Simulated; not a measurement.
**HSe+ (triplet): inputs that go wrong**

3 inputs are run for HSe+ (triplet) as typed; the log has to tell whether the result can be used and what must change.

Program: an electronic-structure code, Gaussian basis. Level of theory: the settings change from run to run. These are calculated values, not measurements.

4 further runs of the same task are left out: 4 set aside as unsound or not needed. Runs told in other sessions of the task aren't counted.

## 1. The system

The geometry is a PBE0/def2-TZVP stationary point (not a proven minimum) of the parent state, kept for this charge and spin. No spin-orbit coupling is included. The filled d shell of Se may be among the frozen orbitals whatever the setting's name suggests.

2 atoms, charge 1, spin multiplicity 3.

Atoms are counted from 1 here; the program's logs count them from 0.

Bond lengths: Se1–H2 1.490 Å.

## 2. Input 1

Contents of in.yaml:

```yaml
crystal:
  periodic: [false, false, false]
  atoms:
    - {symbol: Se, position_ang: [0.000000, 0.000000, 0.000000]}
    - {symbol: H, position_ang: [0.000000, 0.000000, 1.490000]}
basis:
  gaussian: {orbitals: "6-31G*"}
total_charge: 1
magnetization: {spin_polarized: false, initial_magnetization: 2}
hamiltonian: {xc: {name: PBE0}}
correlation: {method: bccd, electrons: outside_noble_gas}
charge: 1
```

Started as:

```sh
$ dft run in.yaml --threads 1 --pin off --events-out ev --progress --plain --max-ram 2393MiB
```

Standard output:

```text
Error: YAML parse error: error: line 12 column 1: unknown field `charge`, expected one of crystal, accuracy, basis, kpoints, hamiltonian, magnetization, projection, total_charge, correlation, batch, efield, external_charges, scf, relax, neb, saddle, md, ramp, phonons, dielectric, real_time, elastic, magnetic_configurations, gw, evaluate, workflow, output, checkpoint, execution
  --> <input>:12:1
   |
10 | hamiltonian: {xc: {name: PBE0}}
11 | correlation: {method: bccd, electrons: outside_noble_gas}
12 | charge: 1
   | ^ unknown field `charge`, expected one of crystal, accuracy, basis, kpoints, hamiltonian, magnetization, projection, total_charge, correlation, batch, efield, external_charges, scf, relax, neb, saddle, md, ramp, phonons, dielectric, real_time, elastic, magnetic_configurations, gw, evaluate, workflow, output, checkpoint, execution
```

Wall time 0.03 s (1 thread of Intel Xeon at 2.60GHz, shared host).

Diagnosis: The run was refused. The input holds a key that the program doesn't read here. Cure: remove it or spell it as the reference does.

## 3. Input 2

Contents of in.yaml:

```yaml
crystal:
  periodic: [false, false, false]
  atoms:
    - {symbol: Se, position_ang: [0.000000, 0.000000, 0.000000]}
    - {symbol: H, position_ang: [0.000000, 0.000000, 1.490000]}
basis:
  gaussian: {orbitals: def2-SVPD}
total_charge: 1
magnetization: {spin_polarized: false, initial_magnetization: 2}
correlation: {method: dmrg, electrons: outside_noble_gas}
```

Same command.

Standard output:

```text
Error: YAML parse error: error: line 10 column 23: unknown variant `dmrg`, expected one of mp2, rpa, ccsd, ccsd_t, bccd, bccd_t, ccsdt, ccsdt_q, ccsdt_q_b, ccsdtq, fci, sc_nevpt2, fic_nevpt4_sd, fic_mrcisd_q, fic_mrcisd_q_relaxed
  --> <input>:10:23
   |
 8 | total_charge: 1
 9 | magnetization: {spin_polarized: false, initial_magnetization: 2}
10 | correlation: {method: dmrg, electrons: outside_noble_gas}
   |                       ^ unknown variant `dmrg`, expected one of mp2, rpa, ccsd, ccsd_t, bccd, bccd_t, ccsdt, ccsdt_q, ccsdt_q_b, ccsdtq, fci, sc_nevpt2, fic_nevpt4_sd, fic_mrcisd_q, fic_mrcisd_q_relaxed
```

Run time: 0.03 s. Hardware: 1 thread of Intel Xeon at 2.60GHz, shared host.

What is wrong: The run was refused. The method's name isn't one that the program knows. Cure: name one from the list in the message.

## 4. Input 3

Contents of in.yaml:

```yaml
crystal:
  periodic: [false, false, false]
  atoms:
    - {symbol: Se, position_ang: [0.000000, 0.000000, 0.000000]}
    - {symbol: H, position_ang: [0.000000, 0.000000, 1.490000]}
basis:
  gaussian: {orbitals: aug-cc-pVTZ}
total_charge: 1
magnetization: {spin_polarized: false, initial_magnetization: 2}
correlation: {method: fci, electrons: all}
accuracy: high
```

Same command.

Standard output:

```text
Functional definition: HF
  name "HF"
  cite "Fock, Z. Phys. 61, 126 (1930) doi:10.1007/BF01340294"
  parent pbe
  exchange = exact_x
  correlation = 0
1023 factors; integrals over basis functions are off by at most 4.8e-9 eV
mean field evaluation 1: about -65310.6397 eV, gradient 8.6e0 eV
mean field evaluation 2: about -65310.6441 eV, gradient 8.6e0 eV
mean field evaluation 4: about -65310.8876 eV, gradient 6.9e-1 eV
mean field evaluation 8: about -65310.8901 eV, gradient 5.5e-4 eV
mean field -65310.89006475 eV, -2400.1309405681 hartree, gradient 3.4e-8 eV, S^2 2.000000; 0 other end points of the search recorded, 0 dependent functions left out
mean field evaluation 16: about -65311.0169 eV, gradient 2.9e0 eV
reference -65310.89006475 eV, -2400.1309405681 hartree; 18, 16 occupied and 64, 66 virtual orbitals, 1023 factors
Error: with its determinants' occupation strings, the run needs 10624307055.64 GiB of memory, and 2.33 GiB are given
refused for memory
```

Wall time 2.5 s (1 thread of Intel Xeon at 2.60GHz, shared host); peak memory 0.28 GiB.

**Diagnosis.** The run was refused for memory. The method is too large for the memory allowed. To mend it, freeze cores, shrink the basis or take a lower level.

## 5. How the runs ended

```csv
input,level,ended,cause,time
1,BCCD/6-31G*,refused,the input holds a key that the program doesn't read here,0.03 s
2,'dmrg'/def2-SVPD,refused,the method's name isn't one that the program knows,0.03 s
3,FCI/aug-cc-pVTZ,out of memory,the method is too large for the memory allowed,2.5 s
```

2 refused, 1 out of memory.
